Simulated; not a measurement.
# C3O: a trial structure relaxed, part 3 of 3

The task: take a trial cell of C3O to zero force and stress.

DFT PBE+D3(BJ), scalar-relativistic, plane waves, PAW. The steps go on from the part before.

## Step 5: Spin check on a coarse mesh

The input, input.yaml:

```yaml
crystal:
  lattice:
    - [4.0676019286, 0.0, 0.0]
    - [0.0, 4.0676019286, 0.0]
    - [0.0, 0.0, 4.0676019286]
  atoms:
    - { symbol: C, position: [0.0, 0.5, 0.75], spin: 1.0 }
    - { symbol: C, position: [0.5, 0.25, 0.0], spin: 1.0 }
    - { symbol: C, position: [0.75, 0.0, 0.5], spin: 1.0 }
    - { symbol: C, position: [0.0, 0.5, 0.25], spin: 1.0 }
    - { symbol: C, position: [0.5, 0.75, 0.0], spin: 1.0 }
    - { symbol: C, position: [0.25, 0.0, 0.5], spin: 1.0 }
    - { symbol: O, position: [0.5, 0.5, 0.5], spin: 1.0 }
    - { symbol: O, position: [0.0, 0.0, 0.0], spin: 1.0 }
basis:
  ecutwfc: 420
kpoints:
  mp_grid: { grid: [4, 4, 4] }
hamiltonian:
  xc: pbe
  dispersion: d3bj
scf:
  occupations: { method: gaussian, width: 0.1 }
  lower_state_search: "off"
output:
  forces: true
  stress: true
  eigenvalues: true
  populations: true
magnetization:
  spin_polarized: true
```

On the command line:

```bash
dft run input.yaml --threads 1 --pin off --max-ram 2560MiB --backend cpu --events-out ev --progress --plain --runs-dir out
```

What it wrote (excerpt; [...] marks lines left out):

```text
[...]
SCF converged after 17 iterations
Magnetization: -0.0000 μB (18.0000 up, 18.0000 down)
Absolute magnetization: 0.0000 μB (∫|ρ↑−ρ↓|, with the PAW one-centre terms)
Spin contamination: 0.0000 ħ² per cell (⟨S²⟩ above its minimum at these occupations)
[...]
Free energy (F): -2605.531521 eV
[...]
E sigma→0 (E₀):  -2605.527586 eV
Entropy (-TS):   -0.007871 eV (-0.984 meV/atom)
Fermi energy:    7.434206 eV
[...]
  P = ⅓ Tr σ = -0.0009 GPa (-0.009 kbar)
--- Band table (eV; the first three rows and the last of 20) ---
[...]
--- Löwdin populations: 8 sites ---
  site symbol       q [e]    m [muB]
     0      C      3.8929    -0.0000
     1      C      3.8929    -0.0000
     2      C      3.8929    -0.0000
     3      C      3.8929    -0.0000
     4      C      3.8929    -0.0000
     5      C      3.8929    -0.0000
     6      O      6.2475    -0.0000
     7      O      6.2475    -0.0000
  spilling = 0.004095 (of n_electrons = 36.000000)
```

Wall time 4.4 s (1 thread of Arm Neoverse V2, shared host); peak memory 0.3 GiB.

Site by site:

| atom | Löwdin electrons |
| --- | --- |
| C1 | 3.89 |
| C2 | 3.89 |
| C3 | 3.89 |
| C4 | 3.89 |
| C5 | 3.89 |
| C6 | 3.89 |
| O7 | 6.25 |
| O8 | 6.25 |

The same cell is solved with trial moments on C and O. The largest site moment that stays is 0.00 μB and the cell's total 0.00 μB. The workflow keeps spin only above 0.25 μB on a site, so the next run goes without spin.

## Step 6: Final relaxation

The end of the coarse run is made exact in the group found at a tolerance of 0.06 Å and reduced to its primitive cell.

The input, input.yaml:

```yaml
crystal:
  lattice:
    - [4.0676019286, 0.0, 0.0]
    - [0.0, 4.0676019286, 0.0]
    - [0.0, 0.0, 4.0676019286]
  atoms:
    - { symbol: C, position: [0.0, 0.5, 0.75] }
    - { symbol: C, position: [0.5, 0.25, 0.0] }
    - { symbol: C, position: [0.75, 0.0, 0.5] }
    - { symbol: C, position: [0.0, 0.5, 0.25] }
    - { symbol: C, position: [0.5, 0.75, 0.0] }
    - { symbol: C, position: [0.25, 0.0, 0.5] }
    - { symbol: O, position: [0.5, 0.5, 0.5] }
    - { symbol: O, position: [0.0, 0.0, 0.0] }
basis:
  ecutwfc: 420
kpoints:
  mp_grid: { grid: [10, 10, 10] }
hamiltonian:
  xc: pbe
  dispersion: d3bj
scf:
  occupations: { method: gaussian, width: 0.1 }
output:
  forces: true
  stress: true
  eigenvalues: true
relax:
  adjacent_minimum: "off"
  f_tol: 0.01
  max_steps: 80
  cell: { stress_tol: 0.05 }
```

On the command line:

```bash
dft run input.yaml --threads 1 --pin off --max-ram 2560MiB --backend cpu --events-out ev --progress --plain --runs-dir out
```

What it wrote:

```text
Warning: RAYON_NUM_THREADS=1 ignored (pool sized by the plan → 1); use --threads N
[... 9 set-up lines as earlier in the session ...]
Crystal: 8 atoms, lattice volume = 67.300 Å³
Basis set: ecut = 420 eV, 1357 PW (Γ), exchange–correlation on 60×60×60 points (8 copies of the dense FFT grid, shifted against one another)
Bands: 26, of which v1, the nominal top of the filled ones, is band 18 counted from 1 (17 counted from 0)
[... 1 set-up line as earlier in the session ...]
Space group: Pm-3n (ITA 223), of the structure as read, at distance tolerance 4.1e-5 Å
k-points: 56 of 1000
[... 8 set-up lines as earlier in the session ...]
SCF iter   1: F=—  HF=-2605.253270 eV  |F-HF|=—  |Δ(HF+E_count)|=         —  Δρ=5.15e-3  dr2=1.39e-2  ethr=1.77e-3  ⟨swp⟩=5.1  Hψ=5669  notcnv=0
preconditioner: auto → Kerker (q_TF=auto, 2.458 Å⁻¹)  [metal: Δε(μ)=0.027 eV  Ē_g=8.734 eV  σ=0.100 eV  W_gap=0.15  n_scr=18 (ndim 8)  ℏωp=27.2 eV  f_vac=0.000  D(μ)=3.33/eV (n_scr^D=26)]
SCF iter   2: F=—  HF=-2605.248288 eV  |F-HF|=—  |Δ(HF+E_count)|=   4.98e-3  Δρ=2.87e-3  dr2=4.41e-3  ethr=3.87e-5  ⟨swp⟩=1.1  Hψ=1911  notcnv=0
SCF iter   3: F=—  HF=-2605.248000 eV  |F-HF|=—  |Δ(HF+E_count)|=   2.88e-4  Δρ=2.55e-4  dr2=2.41e-5  ethr=1.23e-5  ⟨swp⟩=2.2  Hψ=2137  notcnv=0
SCF iter   4: F=—  HF=-2605.247928 eV  |F-HF|=—  |Δ(HF+E_count)|=   7.20e-5  Δρ=7.08e-5  dr2=2.14e-6  ethr=6.70e-8  ⟨swp⟩=1.2  Hψ=1500  notcnv=0
iter 5 did not close the SCF: its close was put off for the readings that it lacked (scf_convergence_deferred on its scf_iter line)
SCF iter   5: F=-2605.247929 eV  HF=-2605.247929 eV  |F-HF|=5.13e-10  |Δ(HF+E_count)|=   3.51e-7  Δρ=1.19e-5  dr2=4.11e-8  ethr=5.96e-9  ⟨swp⟩=2.0  Hψ=2349  notcnv=0
SCF iter   6: F=-2605.247929 eV  HF=-2605.247929 eV  |F-HF|=2.17e-10  |Δ(HF+E_count)|=   4.71e-9  Δρ=1.15e-6  dr2=4.66e-10  ethr=1.14e-10  ⟨swp⟩=3.4  Hψ=4948  notcnv=0
WARN: dispersion: an atom stands within reach of a switch of its C6 between two reference coordination numbers of its element: through that C6 alone, e_disp changes by 0.025 eV or more while the distances to its neighbours run over a stretch of 0.05 Å that contains this geometry (sites counted from 0 in the run's list of atoms or, in a supercell that it derives, in that cell's: here a list of 8) — site 0 (C): coordination number 1.397 (about 1.08 to 1.72 with every neighbour 0.05 Å farther or nearer), switch near 1.493 between the references 0.987 (weight 0.68) and 1.998 (weight 0.31), e_disp changing by some 0.05 eV; site 1 (C): coordination number 1.397 (about 1.08 to 1.72 with every neighbour 0.05 Å farther or nearer), switch near 1.493 between the references 0.987 (weight 0.68) and 1.998 (weight 0.31), e_disp changing by some 0.05 eV; site 2 (C): coordination number 1.397 (about 1.08 to 1.72 with every neighbour 0.05 Å farther or nearer), switch near 1.493 between the references 0.987 (weight 0.68) and 1.998 (weight 0.31), e_disp changing by some 0.05 eV; site 3 (C): coordination number 1.397 (about 1.08 to 1.72 with every neighbour 0.05 Å farther or nearer), switch near 1.493 between the references 0.987 (weight 0.68) and 1.998 (weight 0.31), e_disp changing by some 0.05 eV; and 2 more; some 0.28 eV in sum. This is how the published method behaves, and the energy and the forces stay consistent. Where you compare this geometry's total energy with another's, compare their components.e_disp too, and, where the geometries are yours to choose, keep both on one side of the switch, which a site's coordination number tells: a relaxation that ends in reach of it can search the other side under relax.adjacent_minimum: search, except where no move that the cell, the constraints and the symmetry allow carries the atom there
SCF 1 converged in 6 iterations: F = -2605.247929 eV  dr2 = 4.66e-10
relax step   1: F+E_penalty+E_count = -2605.24792853 eV  Δ(F+E_penalty+E_count) = +0.000e0 eV  max|allowed force component| = 5.956e-17 eV/Å  Δτ_max = 0.0000 Å  P = -0.982 GPa  Ω = 67.300 Å³  (6 SCF iters, dr2 threshold 1.00e-7 eV, accepted)
[... 16 lines left out ...]
relax step   2: F+E_penalty+E_count = -2605.24995000 eV  Δ(F+E_penalty+E_count) = -2.021e-3 eV  max|allowed force component| = 1.781e-16 eV/Å  Δτ_max = 0.0000 Å  P = +0.651 GPa  Ω = 66.924 Å³  energy of the carried Pulay correction = +1.657e-3 eV  (6 SCF iters, dr2 threshold 8.00e-7 eV, accepted)
[... 14 lines left out ...]
relax step   3: F+E_penalty+E_count = -2605.24960394 eV  Δ(F+E_penalty+E_count) = +3.461e-4 eV  max|allowed force component| = 1.486e-16 eV/Å  Δτ_max = 0.0000 Å  P = +0.017 GPa  Ω = 67.073 Å³  energy of the carried Pulay correction = +9.973e-4 eV  (6 SCF iters, dr2 threshold 8.00e-7 eV, accepted)
[... 17 lines left out ...]
relax step   4: F+E_penalty+E_count = -2605.24842636 eV  Δ(F+E_penalty+E_count) = +1.178e-3 eV  max|allowed force component| = 1.498e-16 eV/Å  Δτ_max = 0.0000 Å  P = -0.009 GPa  Ω = 67.073 Å³  stress off target by 9.01e-3 GPa  SCF on the basis re-selected at this cell (its energy is not comparable with the rows above)  (8 SCF iters)
basis re-selected at this cell: Δ(F+E_penalty+E_count) = +1.178e-3 eV, ΔP = -0.026 GPa vs the last step (what re-selecting the basis moved, of the pressure what is left beyond the Pulay correction that the steps carried, after the strain that the cell walked since its last selection, with what the two solves' SCF thresholds leave and, on support functions, any second-order correction that the steps lacked; it is no measure of the basis error at this ecutwfc). This SCF's stress stands 9.01e-3 GPa from its target on what of the cell is left free (relax.cell.stress_tol is 5.00e-2 GPa) and its largest allowed force component is 1.50e-16 eV/Å (relax.f_tol is 1.00e-2 eV/Å): within both
dispersion: the relaxed geometry stands within reach of a switch of an atom's C6, across which e_disp changes (each atom's share, over what another start of this relaxation can change, counted as every distance, since the cell relaxes too: site 0 (C), some 0.03 eV, crossed with nearer neighbours; site 1 (C), some 0.03 eV, crossed with nearer neighbours; site 2 (C), some 0.03 eV, crossed with nearer neighbours; site 3 (C), some 0.03 eV, crossed with nearer neighbours; and 2 more; some 0.16 eV in sum): a start on the other side of the switch can end at another minimum, lower or higher, and the walk did not compare the two: the deck asks for no search across the switch (relax.adjacent_minimum is not search) (hamiltonian.dispersion, Limitations)
SCF converged after 8 iterations
Free energy (F): -2605.248426 eV
Harris-Foulkes:  -2605.248426 eV  (|F-HF|=4.55e-13)
Internal energy: -2605.232022 eV  (E = F + TS)
E sigma→0 (E₀):  -2605.240224 eV
Entropy (-TS):   -0.016404 eV (-2.051 meV/atom)
Fermi energy:    7.651124 eV
--- Per-component energies (eV) ---
  E_band       = 19.110199
  E_kinetic    = 779.170548
  E_local      = -895.741612  (includes V_loc(G=0)·N_el)
  E_nonlocal   = 271.283703
  E_hartree    = 234.742659
  E_xc         = -413.949977
  E_vxc        = -516.376244  (∫ρ·V_xc dr)
  E_paw        = -893.371384  (= ΣΔE_a)
  E_vpaw       = -88.716012  (= ΣTr[D̂ρ^β])
  E_aug_tail   = 0.004497  (compensation charges beyond the density's cutoff)
  E_ewald      = -1685.628701
  E_disp       = -1.741756  (pairwise vdW)
  E_smearing   = -0.016404  (= −TS)
  E_closure    = 0.000000  (closes the sum)
  Σ components = -2605.248426   (vs F -2605.248426, Δ=0.00e0)
--- Forces (eV/Å), atoms counted from 1 ---
  atom   1  C     -0.00000000    -0.00000000    -0.00000000
  atom   2  C      0.00000000     0.00000000    -0.00000000
  atom   3  C     -0.00000000     0.00000000     0.00000000
  atom   4  C     -0.00000000     0.00000000     0.00000000
  atom   5  C     -0.00000000    -0.00000000     0.00000000
  atom   6  C      0.00000000    -0.00000000    -0.00000000
  atom   7  O      0.00000000    -0.00000000     0.00000000
  atom   8  O      0.00000000    -0.00000000     0.00000000
  max |Σ_I F_I| component: 4.63e-17 eV/Å
--- Stress (GPa, compression-positive) ---
       -0.009007      -0.000000      -0.000000
       -0.000000      -0.009007       0.000000
       -0.000000       0.000000      -0.009007
  P = ⅓ Tr σ = -0.0090 GPa (-0.090 kbar)
--- Band table (eV; the first three rows and the last of 56) ---
  k-point 0: bands = ["-11.9969", "-10.3939", "-4.5750", "-2.7679", "-2.7679", "-1.0271", "-1.0271", "-1.0271", "3.1545", "3.1545", "3.6404", "3.6404", "3.6404", "4.3390", "4.3390", "4.3390", "5.1624", "7.4207", "7.4207", "7.4207", "8.1309", "8.1309", "8.1309", "10.4484", "10.4484", "10.4484"]
  k-point 1: bands = ["-11.9514", "-10.4155", "-4.6154", "-3.2378", "-2.7031", "-0.9593", "-0.9593", "-0.4438", "2.5744", "2.7934", "3.4785", "3.4785", "4.1734", "4.2370", "4.2370", "4.6416", "5.3973", "7.4781", "7.5299", "7.5299", "8.2078", "8.2078", "8.2584", "10.3480", "10.5111", "10.5111"]
  k-point 2: bands = ["-11.8190", "-10.4864", "-4.7245", "-3.9530", "-2.5093", "-0.7579", "-0.7579", "0.3698", "2.0312", "2.4657", "2.9170", "2.9170", "4.2289", "4.2289", "4.3029", "4.9875", "6.5097", "7.3727", "7.3727", "7.6468", "8.4970", "8.7433", "8.7433", "10.0667", "10.3337", "10.6381"]
  k-point 55: bands = ["-10.6342", "-10.6342", "-3.7503", "-3.7503", "-3.7503", "-3.7503", "-3.7503", "-3.7503", "5.2116", "5.2116", "5.8821", "5.8821", "5.8821", "5.8821", "5.8821", "5.8821", "9.0465", "9.0465", "9.0465", "9.0465", "9.0465", "9.0465", "9.8002", "9.8002", "9.8002", "9.8002"]
--- Relaxed structure (3 steps of the walk, 3 accepted, 1 SCFs on fresh bases) ---
  F+E_penalty+E_count = -2605.24842636 eV   max|allowed force component| = 1.498e-16 eV/Å   (the final SCF, on the basis selected at the relaxed cell)
  cell:  # Å, volume = 67.0734 Å³
    - [4.0630303181420535, 1.0632738234637863e-34, 0.0]
    - [1.0632738234637863e-34, 4.0630303181420535, 0.0]
    - [-1.6049416203226964e-34, 0.0, 4.0630303181420535]
  atoms:
    - { symbol: C, position: [1.7077354353723593e-35, 0.5, 0.75] }
    - { symbol: C, position: [0.5, 0.25, 1.2330219749980924e-37] }
    - { symbol: C, position: [0.75, -1.1161931428670241e-34, 0.5] }
    - { symbol: C, position: [3.082554937495257e-37, 0.5, 0.25] }
    - { symbol: C, position: [0.5, 0.75, -8.754456022486464e-36] }
    - { symbol: C, position: [0.25, 4.6207498513053554e-35, 0.5] }
    - { symbol: O, position: [0.5, 0.5, 0.5] }
    - { symbol: O, position: [-1.3008381836229888e-35, 2.056064143309321e-35, 5.548598887491421e-36] }
```

Wall time 19 s (1 thread of Arm Neoverse V2, shared host); peak memory 0.36 GiB.

Step by step:

```csv
step,E - E(step 1) (eV/cell),largest force component (eV/Å),pressure (GPa),volume (Å³)
1,0.0000,0.0000,-0.98,67.30
2,-0.0020,0.0000,0.65,66.92
3,-0.0017,0.0000,0.02,67.07
4,-0.0005,0.0000,-0.01,67.07
```

Step 1 is the start. Step 4 repeats the geometry before it on a plane-wave basis chosen anew for that cell, so its energy need not be comparable with the rows above.

|  | before | after | change |
| --- | --- | --- | --- |
| a (Å) | 4.068 | 4.063 | -0.1 % |
| b (Å) | 4.068 | 4.063 | -0.1 % |
| c (Å) | 4.068 | 4.063 | -0.1 % |
| volume (Å³/atom) | 8.41 | 8.38 | -0.3 % |
| shortest distance (Å) | 2.034 | 2.032 | -0.1 % |
| space group (0.01 Å) | Pm-3n | Pm-3n | same |

The run keeps the 48 symmetry operations of the start, so it could not have lowered the symmetry.

## Step 7: A further run, with the input changed

input.yaml: that of step 6 with these lines changed.

```diff
@@ -2,5 +2,5 @@
   lattice:
-    - [4.0676019286, 0.0, 0.0]
-    - [0.0, 4.0676019286, 0.0]
-    - [0.0, 0.0, 4.0676019286]
+    - [4.0630303181, 0.0, 0.0]
+    - [0.0, 4.0630303181, 0.0]
+    - [0.0, 0.0, 4.0630303181]
   atoms:
@@ -23,10 +23,7 @@
   occupations: { method: gaussian, width: 0.1 }
+  max_iter: 50
 output:
   forces: true
+  eigenvalues: true
   stress: true
-  eigenvalues: true
-relax:
-  adjacent_minimum: "off"
-  f_tol: 0.01
-  max_steps: 80
-  cell: { stress_tol: 0.05 }
+total_charge: 10
```

On the command line:

```bash
dft run input.yaml --threads 1 --pin off --max-ram 2560MiB --backend cpu --events-out ev --progress --plain --runs-dir out
```

What it wrote (excerpt; [...] marks lines left out):

```text
Warning: RAYON_NUM_THREADS=1 ignored (pool sized by the plan → 1); use --threads N
[...]
[... 4 set-up lines as earlier in the session ...]
[...]
Crystal: 8 atoms, lattice volume = 67.073 Å³
Basis set: ecut = 420 eV, 1357 PW (Γ), exchange–correlation on 60×60×60 points (8 copies of the dense FFT grid, shifted against one another)
[...]
WARN: dispersion: an atom stands within reach of a switch of its C6 between two reference coordination numbers of its element: through that C6 alone, e_disp changes by 0.025 eV or more while the distances to its neighbours run over a stretch of 0.05 Å that contains this geometry (sites [...]
  atom   6  C     -0.00000000    -0.00000000     0.00000000
  atom   7  O      0.00000000    -0.00000000     0.00000000
  atom   8  O      0.00000000     0.00000000     0.00000000
[...]
--- Stress (GPa, compression-positive) ---
        0.594849      -0.000000       0.000000
        0.000000       0.594849       0.000000
        0.000000       0.000000       0.594849
  P = ⅓ Tr σ = 0.5948 GPa (5.948 kbar)
--- Band table (eV; the first three rows and the last of 56) ---
  k-point 0: bands = ["-12.4979", "-11.5189", "-4.8273", "-2.5594", "-2.5594", "-0.6370", "-0.6370", "-0.6370", "2.8629", "2.8629", "2.8629", "3.0917", "3.0917", "4.0525", "4.0525", "4.0525", "4.7992", "7.1553", "7.1553", "7.1553", "7.7926"]
[...]
```

Wall time 6.6 s (1 thread of Arm Neoverse V2, shared host); peak memory 0.34 GiB.

## Step 8: Can this result be trusted?

This run ends as converged, with warnings (dispersion switch in reach). Its log warns: «dispersion: an atom stands within reach of a switch of its C6 between two reference coordination numbers of its element: through that C6 alone ...»

In the input, total_charge is 10. The typed charge changes the electron count, so this is no longer the system that was meant.

The way back: delete total_charge (the default then holds).

| run | ending | energy change | pressure (GPa) | gap (eV) | force (eV/Å) | cycles | time |
| --- | --- | --- | --- | --- | --- | --- | --- |
| step 6 | converged | - | 0.0 | 0.00 | 0.00 | - | 19 s |
| altered | converged | not comparable | 0.6 | 0.00 | 0.00 | 12 | 6.6 s |

After a change of charge the difference of the totals has no physical meaning; the pressure goes from 0.0 to 0.6 GPa. A charged periodic cell is neutralised by a uniform background, so its energy and pressure also depend on the cell's size.

## Step 9: Outcome

The summary covers parts 1 to 3. Changes of volume or cell count from the first structure of part 1.

| quantity | value |
| --- | --- |
| symmetry at the end (tolerance 0.05 Å) | space group Pm-3n (No. 223) |
| conventional cell | a = 4.063 Å, b = 4.063 Å, c = 4.063 Å, α = 90.00°, β = 90.00°, γ = 90.00° |
| volume | 8.38 Å³/atom |
| energy over the elements (uncorrected; H, N, O, F and Cl as molecules) | +3.90 eV/atom |
| gap on the mesh | none (metal) |

In words: The space group Pm-3n (No. 223) is kept, and the volume per atom shrinks by 37.1 % from the first guess. With a positive formation energy it can't be a ground state. No finished test with a distortion of lower symmetry is shown, so the end may be a saddle point. The log warns that the dispersion term switches its coefficients with the atoms' coordination near these geometries, so kinks or extra dips may come from it and not from the bonding. Some metallic runs here have no spin polarisation while others do, so their energies compare only roughly. Other magnetic orders were not searched.
